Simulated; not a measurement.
# LaNi2Ge2: relaxing cell and atoms

The task, for LaNi2Ge2: one run (relaxing cell and atoms).

Computed with an electronic-structure code (DFT r2SCAN, scalar-relativistic, plane waves, PAW, unless a step's input says otherwise).

**The experiment to reproduce.**

“Structural, Thermal, Magnetic and Electronic Transport Properties of the LaNi2(Ge1-xPx)2 System”, 2011, arxiv:1112.1864 reports, for a powder of LaNi2Ge2 at 300 K: lattice constant a 4.18586 ± 0.00004 Å; lattice constant c 9.9042 ± 0.0001 Å.

The results are compared with them further down.

## Step 1: The structure to begin with

Symmetry: I4/mmm, No. 139, tetragonal system. The conventional cell has a = 4.186 Å, b = 4.186 Å, c = 9.904 Å, α = 90.00°, β = 90.00°, γ = 90.00°. La (site symmetry 4/mmm) has 10 Ge at 3.24 to 3.64 Å and 8 Ni at 3.24 Å as nearest neighbours. Ni (site symmetry -4m2) has 4 Ge at 2.40 Å as nearest neighbours. Around Ge (site symmetry 4mm) lie 4 Ni at 2.40 Å and 1 Ge at 2.61 Å.

Coordinates:

```xyz
5
Lattice="-2.0930 2.0930 4.9520 2.0930 -2.0930 4.9520 2.0930 2.0930 -4.9520" Properties=species:S:1:pos:R:3 pbc="T T T"
La    0.0000    0.0000    0.0000
Ni    0.0000    2.0930    2.4760
Ni    2.0930    0.0000    2.4760
Ge    0.0000    0.0000    3.6447
Ge    0.0000    0.0000    6.2593
```

## Step 2: Relaxing cell and atoms: LaNi2Ge2, no spin

input.yaml reads:

```yaml
crystal:
  lattice:
    - [-2.093, 2.093, 4.952]
    - [2.093, -2.093, 4.952]
    - [2.093, 2.093, -4.952]
  atoms:
    - { symbol: La, position: [0.0, 0.0, 0.0] }
    - { symbol: Ni, position: [0.75, 0.25, 0.5] }
    - { symbol: Ni, position: [0.25, 0.75, 0.5] }
    - { symbol: Ge, position: [0.368, 0.368, 0.0] }
    - { symbol: Ge, position: [0.632, 0.632, 0.0] }
scf:
  occupations: { method: gaussian, width: 0.05 }
output:
  forces: true
  stress: true
  eigenvalues: true
  dos: { method: tetrahedron, nscf_kmesh: { grid: [24, 24, 24] }, de: 0.02 }
  write_density: true
  write_potential: true
  elf: true
  volumetric_format: npy
kpoints:
  mp_grid: { grid: [16, 16, 16] }
hamiltonian:
  xc: r2scan
relax:
  f_tol: 0.005
  max_steps: 60
  cell: { stress_tol: 0.03 }
```

Run with:

```console
dft run input.yaml --threads 4 --pin off --max-ram 8192MiB --backend cpu --events-out ev --progress --plain --runs-dir out
```

Log:

```text
Warning: RAYON_NUM_THREADS=4 ignored (pool sized by the plan → 4); use --threads N
Engine: dft, aarch64-unknown-linux-gnu
Pseudopotentials: kind: paw
Pseudopotential: La, paw, valence charge 11, recommended cutoff 500 eV (meta_gga), La.paw
Pseudopotential: Ni, paw, valence charge 18, recommended cutoff 500 eV (meta_gga), Ni.paw
Pseudopotential: Ge, paw, valence charge 14, recommended cutoff 500 eV (meta_gga), Ge.paw
Functional definition: r2SCAN
  parameter k0 = 0.174
  parameter k1 = 0.065
  parameter a1 = 4.9479
  exchange = r2scan_x(k0 = k0, k1 = k1, a1 = a1)
  correlation = r2scan_c
Crystal: 5 atoms, lattice volume = 86.772 Å³
Basis set: ecut = 500 eV, 2211 PW (Γ), exchange–correlation on 180×180×180 points (64 copies of the dense FFT grid, shifted against one another)
Bands: 45, of which v1, the nominal top of the filled ones, is band 38 counted from 1 (37 counted from 0)
Symmetry: 16 space group operations
Space group: I4/mmm (ITA 139), of the structure as read, at distance tolerance 4.4e-5 Å
k-points: 349 of 4096
Non-local potential: La, projectors of the file, l = 0: 3, l = 1: 2, l = 2: 2, l = 3: 3
Non-local potential: Ni, projectors of the file, l = 0: 3, l = 1: 2, l = 2: 3, l = 3: 1
Non-local potential: Ge, projectors of the file, l = 0: 2, l = 1: 2, l = 2: 3, l = 3: 1
PAW form: soft (Blöchl's): semilocal exchange-correlation on the pseudo side does not see the compensation charge
PAW frozen core: La, regenerated for the run's functional (the file was generated under x = pbe(κ = 0.804, μ = 0.2195149727645171), c = pbe(β = 0.06672455060314922))
PAW frozen core: Ni, regenerated for the run's functional (the file was generated under x = pbe(κ = 0.804, μ = 0.2195149727645171), c = pbe(β = 0.06672455060314922))
PAW frozen core: Ge, regenerated for the run's functional (the file was generated under x = pbe(κ = 0.804, μ = 0.2195149727645171), c = pbe(β = 0.06672455060314922))
PAW one-centre angular grid: La, 974 points (default); XC on 160 Gauss nodes
PAW one-centre angular grid: Ni, 590 points (default); XC on 160 Gauss nodes
PAW one-centre angular grid: Ge, 590 points (default); XC on 160 Gauss nodes
Initial density: superposition of atomic densities (neutral atoms: chi_scale 0, normalization atom), corrected by the library's trained network
Initial wavefunctions: pseudopotential atomic-orbital guess
Functional: x = r2scan, c = r2scan; τ floored in thin density (d = 2e-4 eV/Å³)
SCF iter   1: F=—  HF=-26564.486874 eV  |F-HF|=—  |Δ(HF+E_count)|=         —  Δρ=3.68e-2  dr2=1.18e0  dr2_τ=1.05e-1  ethr=1.77e-3  ⟨swp⟩=6.0  Hψ=55600  notcnv=0  defer=33
preconditioner: auto → Kerker (q_TF=auto, 2.663 Å⁻¹)  [metal: Δε(μ)=0.006 eV  Ē_g=14.898 eV  σ=0.050 eV  W_gap=0.07  n_scr=32 (ndim 8)  ℏωp=30.1 eV  f_vac=0.000  D(μ)=3.19/eV (n_scr^D=32)]
SCF iter   2: F=—  HF=-26564.713939 eV  |F-HF|=—  |Δ(HF+E_count)|=   2.27e-1  Δρ=4.83e-2  dr2=1.30e0  dr2_τ=8.91e-3  ethr=1.58e-3  ⟨swp⟩=3.0  Hψ=26024  notcnv=0  defer=959
SCF iter   3: F=—  HF=-26564.572622 eV  |F-HF|=—  |Δ(HF+E_count)|=   1.41e-1  Δρ=5.57e-3  dr2=5.30e-2  dr2_τ=3.03e-4  ethr=1.58e-3  ⟨swp⟩=2.1  Hψ=20219  notcnv=0  defer=959
SCF iter   4: F=—  HF=-26564.557225 eV  |F-HF|=—  |Δ(HF+E_count)|=   1.54e-2  Δρ=8.43e-3  dr2=4.01e-2  dr2_τ=3.71e-4  ethr=7.06e-5  ⟨swp⟩=3.0  Hψ=30098  notcnv=0  defer=935
SCF iter   5: F=—  HF=-26564.556114 eV  |F-HF|=—  |Δ(HF+E_count)|=   1.11e-3  Δρ=1.01e-3  dr2=2.77e-3  dr2_τ=8.69e-6  ethr=5.34e-5  ⟨swp⟩=2.0  Hψ=21302  notcnv=0  defer=935
SCF iter   6: F=—  HF=-26564.555733 eV  |F-HF|=—  |Δ(HF+E_count)|=   3.81e-4  Δρ=1.53e-3  dr2=1.57e-3  dr2_τ=6.55e-6  ethr=3.70e-6  ⟨swp⟩=2.0  Hψ=27096  notcnv=0  defer=935
SCF iter   7: F=—  HF=-26564.555715 eV  |F-HF|=—  |Δ(HF+E_count)|=   1.76e-5  Δρ=3.96e-4  dr2=1.14e-4  dr2_τ=7.30e-7  ethr=2.09e-6  ⟨swp⟩=1.8  Hψ=16172  notcnv=0  defer=935
SCF iter   8: F=—  HF=-26564.555714 eV  |F-HF|=—  |Δ(HF+E_count)|=   1.63e-6  Δρ=6.56e-5  dr2=2.64e-6  dr2_τ=2.14e-8  ethr=1.52e-7  ⟨swp⟩=2.0  Hψ=22624  notcnv=0  defer=935
SCF iter   9: F=—  HF=-26564.555753 eV  |F-HF|=—  |Δ(HF+E_count)|=   3.98e-5  Δρ=3.57e-5  dr2=8.88e-7  dr2_τ=4.30e-9  ethr=3.52e-9  ⟨swp⟩=2.3  Hψ=25117  notcnv=0  defer=935
SCF iter  10: F=-26564.555753 eV  HF=-26564.555753 eV  |F-HF|=1.14e-9  |Δ(HF+E_count)|=   5.73e-8  Δρ=3.30e-6  dr2=8.05e-9  dr2_τ=1.41e-10  ethr=1.33e-10  ⟨swp⟩=13.4  Hψ=120421  notcnv=0
SCF 1 converged in 10 iterations: F = -26564.555753 eV  dr2 = 8.05e-9
relax step   1: F+E_penalty+E_count = -26564.55575337 eV  Δ(F+E_penalty+E_count) = +0.000e0 eV  max|allowed force component| = 4.331e-1 eV/Å  Δτ_max = 0.0000 Å  P = -0.832 GPa  Ω = 86.772 Å³  (10 SCF iters, dr2 threshold 1.00e-7 eV, accepted)
[... 15 lines left out ...]
relax step   2: F+E_penalty+E_count = -26564.57021629 eV  Δ(F+E_penalty+E_count) = -1.446e-2 eV  max|allowed force component| = 1.897e-1 eV/Å  Δτ_max = 0.0249 Å  P = -0.620 GPa  Ω = 86.837 Å³  energy of the carried Pulay correction = -4.108e-5 eV  (8 SCF iters, dr2 threshold 5.00e-7 eV, accepted)
[... 12 lines left out ...]
relax step   3: F+E_penalty+E_count = -26564.57441598 eV  Δ(F+E_penalty+E_count) = -4.200e-3 eV  max|allowed force component| = 5.927e-3 eV/Å  Δτ_max = 0.0161 Å  P = +0.417 GPa  Ω = 86.307 Å³  energy of the carried Pulay correction = +2.921e-4 eV  (8 SCF iters, dr2 threshold 5.00e-7 eV, accepted)
[... 10 lines left out ...]
relax step   4: F+E_penalty+E_count = -26564.57459009 eV  Δ(F+E_penalty+E_count) = -1.741e-4 eV  max|allowed force component| = 7.329e-3 eV/Å  Δτ_max = 0.0039 Å  P = -0.107 GPa  Ω = 86.739 Å³  energy of the carried Pulay correction = +2.090e-5 eV  (6 SCF iters, dr2 threshold 5.00e-7 eV, accepted)
[... 10 lines left out ...]
relax step   5: F+E_penalty+E_count = -26564.57469016 eV  Δ(F+E_penalty+E_count) = -1.001e-4 eV  max|allowed force component| = 2.909e-4 eV/Å  Δτ_max = 0.0013 Å  P = -0.003 GPa  Ω = 86.646 Å³  energy of the carried Pulay correction = +7.897e-5 eV  (6 SCF iters, dr2 threshold 2.85e-8 eV, accepted)
[... 13 lines left out ...]
relax step   6: F+E_penalty+E_count = -26564.57460517 eV  Δ(F+E_penalty+E_count) = +8.499e-5 eV  max|allowed force component| = 2.757e-4 eV/Å  Δτ_max = 0.0000 Å  P = -0.003 GPa  Ω = 86.646 Å³  stress off target by 4.75e-3 GPa  SCF on the basis re-selected at this cell (its energy is not comparable with the rows above)  (8 SCF iters)
basis re-selected at this cell: Δ(F+E_penalty+E_count) = +8.499e-5 eV, ΔP = -0.001 GPa vs the last step (what re-selecting the basis moved, of the pressure what is left beyond the Pulay correction that the steps carried, after the strain that the cell walked since its last selection, with what the two solves' SCF thresholds leave and, on support functions, any second-order correction that the steps lacked; it is no measure of the basis error at this ecutwfc). This SCF's stress stands 4.75e-3 GPa from its target on what of the cell is left free (relax.cell.stress_tol is 3.00e-2 GPa) and its largest allowed force component is 2.76e-4 eV/Å (relax.f_tol is 5.00e-3 eV/Å): within both
NSCF: frozen V_eff on 1063 k-points
SCF converged after 8 iterations
Free energy (F): -26564.574605 eV
Harris-Foulkes:  -26564.574605 eV  (|F-HF|=3.64e-12)
Internal energy: -26564.570095 eV  (E = F + TS)
E sigma→0 (E₀):  -26564.572350 eV
Entropy (-TS):   -0.004510 eV (-0.902 meV/atom)
Fermi energy:    13.943126 eV
--- Per-component energies (eV) ---
  E_band       = -924.868246
  E_kinetic    = 985.770804
  E_local      = -14171.202189  (includes V_loc(G=0)·N_el)
  E_nonlocal   = 2221.964753
  E_hartree    = 6194.490838
  E_xc         = -430.032744
  E_vxc        = -533.326974  (∫ρ·V_xc dr)
  E_paw        = -12802.294267  (= ΣΔE_a)
  E_vpaw       = -1850.474898  (= ΣTr[D̂ρ^β])
  E_aug_tail   = 0.000492  (compensation charges beyond the density's cutoff)
  E_vtau       = 33.417928  (kinetic-family band-sum trace: ∫τ·v_τ [+ j·A + Jᵃ·Aᵃ] dr)
  E_ewald      = -8560.564626
  E_core_change = -2.703156  (= ΣΔE_core)
  E_smearing   = -0.004510  (= −TS)
  E_closure    = -0.000000  (closes the sum)
  Σ components = -26564.574605   (vs F -26564.574605, Δ=0.00e0)
--- Forces (eV/Å), atoms counted from 1 ---
  atom   1  La     0.00000000     0.00000000     0.00000000
  atom   2  Ni     0.00000000     0.00000000     0.00000000
  atom   3  Ni    -0.00000000     0.00000000     0.00000000
  atom   4  Ge     0.00000000    -0.00000000     0.00027573
  atom   5  Ge     0.00000000     0.00000000    -0.00027573
  max |Σ_I F_I| component: 5.55e-17 eV/Å
--- Stress (GPa, compression-positive) ---
       -0.004747       0.000000       0.000000
        0.000000      -0.004747       0.000000
        0.000000      -0.000000      -0.000556
  P = ⅓ Tr σ = -0.0034 GPa (-0.034 kbar)
--- Band table (eV; the first three rows and the last of 349) ---
  k-point 0: bands = ["-92.6894", "-92.6873", "-51.6347", "-51.6317", "-51.6257", "-51.6257", "-51.6099", "-51.6099", "-19.4508", "-10.8011", "-10.7536", "-10.7536", "-10.7162", "-10.7162", "-10.6943", "-10.6932", "-10.6920", "-10.6802", "-10.6639", "-2.8440", "-2.6840", "-2.6840", "2.5479", "6.3414", "8.6576", "10.9665", "10.9665", "11.3284", "11.5398", "11.5398", "11.9677", "12.2936", "12.6130", "12.6130", "12.6676", "12.7056", "13.1410", "13.6504", "15.4831", "15.4831", "16.0367", "16.8009", "16.9201", "16.9240", "16.9240"]
[... 3 lines left out ...]
--- Relaxed structure (5 steps of the walk, 5 accepted, 1 SCFs on fresh bases) ---
  F+E_penalty+E_count = -26564.57460517 eV   max|allowed force component| = 2.757e-4 eV/Å   (the final SCF, on the basis selected at the relaxed cell)
  cell:  # Å, volume = 86.6459 Å³
    - [-2.0918061756030943, 2.0918061756030943, 4.950458132641426]
    - [2.0918061756030943, -2.0918061756030943, 4.950458132641426]
    - [2.0918061756030943, 2.0918061756030943, -4.950458132641426]
  atoms:
    - { symbol: La, position: [2.8024611889770717e-19, 2.802461188977071e-19, -1.0815671290203193e-34] }
    - { symbol: Ni, position: [0.75, 0.25, 0.5] }
    - { symbol: Ni, position: [0.25, 0.75, 0.5] }
    - { symbol: Ge, position: [0.3635948086368731, 0.3635948086368731, 4.6251880383056305e-35] }
    - { symbol: Ge, position: [0.6364051913631271, 0.6364051913631271, 5.423026090039016e-35] }
```

Run time: 6.2 min. Hardware: 4 threads of Arm Neoverse V1, shared host; peak memory 3.2 GiB.

Step by step:

```
step  energy from step 1 (eV/cell)  largest force component (eV/Å)  pressure (GPa)  volume (Å³)
   1                        0.0000                          0.4331           -0.83        86.77
   2                       -0.0145                          0.1897           -0.62        86.84
   3                       -0.0187                          0.0059            0.42        86.31
   4                       -0.0188                          0.0073           -0.11        86.74
   5                       -0.0189                          0.0003            0.00        86.65
   6                       -0.0189                          0.0003            0.00        86.65
```

Step 1 is the start. Step 6 repeats the geometry before it on a plane-wave basis chosen anew for that cell, so its energy need not be comparable with the rows above.

Lengths and angles in the start's conventional setting:

|  | before | after | change |
| --- | --- | --- | --- |
| a (Å) | 4.186 | 4.184 | -0.1 % |
| b (Å) | 4.186 | 4.184 | -0.1 % |
| c (Å) | 9.904 | 9.901 | 0.0 % |
| volume (Å³/atom) | 17.35 | 17.33 | -0.1 % |
| shortest distance (Å) | 2.397 | 2.375 | -0.9 % |
| space group (0.01 Å) | I4/mmm | I4/mmm | same |

Forces and stress were held to the start's 16 operations: a distortion of lower symmetry was not tested.

States per cell in windows of 1 eV, from dos.tsv and pdos.tsv (zero at the Fermi level):

| from | to | total |
| --- | --- | --- |
| -8 | -7 | 0.17 |
| -7 | -6 | 0.00 |
| -6 | -5 | 0.42 |
| -5 | -4 | 2.42 |
| -4 | -3 | 3.70 |
| -3 | -2 | 7.09 |
| -2 | -1 | 9.14 |
| -1 | 0 | 4.24 |
| 0 | 1 | 2.16 |
| 1 | 2 | 1.79 |

The solved bands begin to run out at 2.9 eV, so nothing above is shown.

A further 48 or so states lie below the table's range.

Axes a, b and c in the maps are those of this run's conventional cell (a, b, c = 4.184, 4.184, 9.901 Å).

Density in a lattice plane of the grid's cell (edges 4.18 and 9.90 Å, at 0.000 of the third edge), which holds La and Ni and Ge.

Values in e/Å³, 12 rows by 6 columns:
```
 1.28  0.60  0.13  0.12  0.13  0.60
 0.10  0.12  0.31  1.08  0.31  0.12
 0.28  0.27  2.36 54.16  2.37  0.27
23.33  1.04  0.42  1.08  0.42  1.04
 4.65  0.59  0.17  0.12  0.17  0.59
 0.32  0.21  0.09  0.06  0.09  0.21
 4.65  0.59  0.17  0.12  0.17  0.59
23.33  1.04  0.42  1.08  0.42  1.04
 0.28  0.27  2.37 54.16  2.36  0.27
 0.10  0.12  0.31  1.08  0.31  0.12
 1.28  0.60  0.13  0.12  0.13  0.60
 1.31  1.54  0.17  0.06  0.17  1.54
```
Columns run along the first of these edges and rows up along the second, over one cell in 6 and 12 even steps from the bottom left corner. Atoms in the plane (fractional): La at (0.00, 0.00), Ni at (0.50, 0.75), Ni at (0.50, 0.25), Ge at (0.00, 0.36), Ge at (0.00, 0.64).

ELF in the same plane.

Ten even steps from ' ' (0.02) to '@' (0.83):
```
**@@@@::..::..::@@@@
@@%%--..--==--..--%%
    ..::::::::::..  
::::::..--==--..::::
====--::==%%==::--==
::--++::--==--::++--
    ==++::::::++==  
  ..==**++==++**==..
====++++--::--++++==
##**++--..  ..--++**
====++++--::--++++==
  ..==**++==++**==..
    ==++::::::++==  
::--++::--==--::++--
====--::==%%==::--==
::::::..--==--..::::
    ..::::::::::..  
@@%%--..--==--..--%%
**@@@@::..::..::@@@@
  ==@@==      ==@@==
```
Columns run along the first of these edges and rows up along the second, over one cell in 10 and 20 even steps from the bottom left corner. Atoms in the plane (fractional): La at (0.00, 0.00), Ni at (0.50, 0.75), Ni at (0.50, 0.25), Ge at (0.00, 0.36), Ge at (0.00, 0.64).

Both are smooth fields of the valence electrons: close to the nuclei they are not physical.

Maxima of ELF outside the ion cores: 0.60 on the Ge–Ge line, 1.4 Å from Ge; 0.57 beside Ge, off the lines to its neighbours, 1.2 Å from Ge.

## Step 3: Results

| step | volume (Å³/atom) | pressure (GPa) | energy (eV) | gap on the mesh (eV) | time |
| --- | --- | --- | --- | --- | --- |
| 2 | 17.33 | 0.0 | -26564.572 | 0.00 | 6.2 min |

| quantity | value |
| --- | --- |
| relaxed cell, step 2 (conventional) | a = 4.184 Å, b = 4.184 Å, c = 9.901 Å, α = 90.00°, β = 90.00°, γ = 90.00° |

In words: Against the measured lattice constant a of LaNi2Ge2, 4.18586 Å (300 K; powder; “Structural, Thermal, Magnetic and Electronic Transport Properties of the LaNi2(Ge1-xPx)2 System”, 2011, arxiv:1112.1864), the calculated 4.184 Å is off by -0.1 %. A measured lattice constant c of LaNi2Ge2 is 9.9042 Å (300 K; powder; “Structural, Thermal, Magnetic and Electronic Transport Properties of the LaNi2(Ge1-xPx)2 System”, 2011, arxiv:1112.1864); the calculated 9.901 Å misses it by 0.0 %. That is the cell relaxed with r2SCAN, without thermal expansion or zero-point motion. Spin-orbit coupling is left out, which matters for the bands of La. The final runs have no spin polarisation, so no magnetic state was tried and one may lie lower.
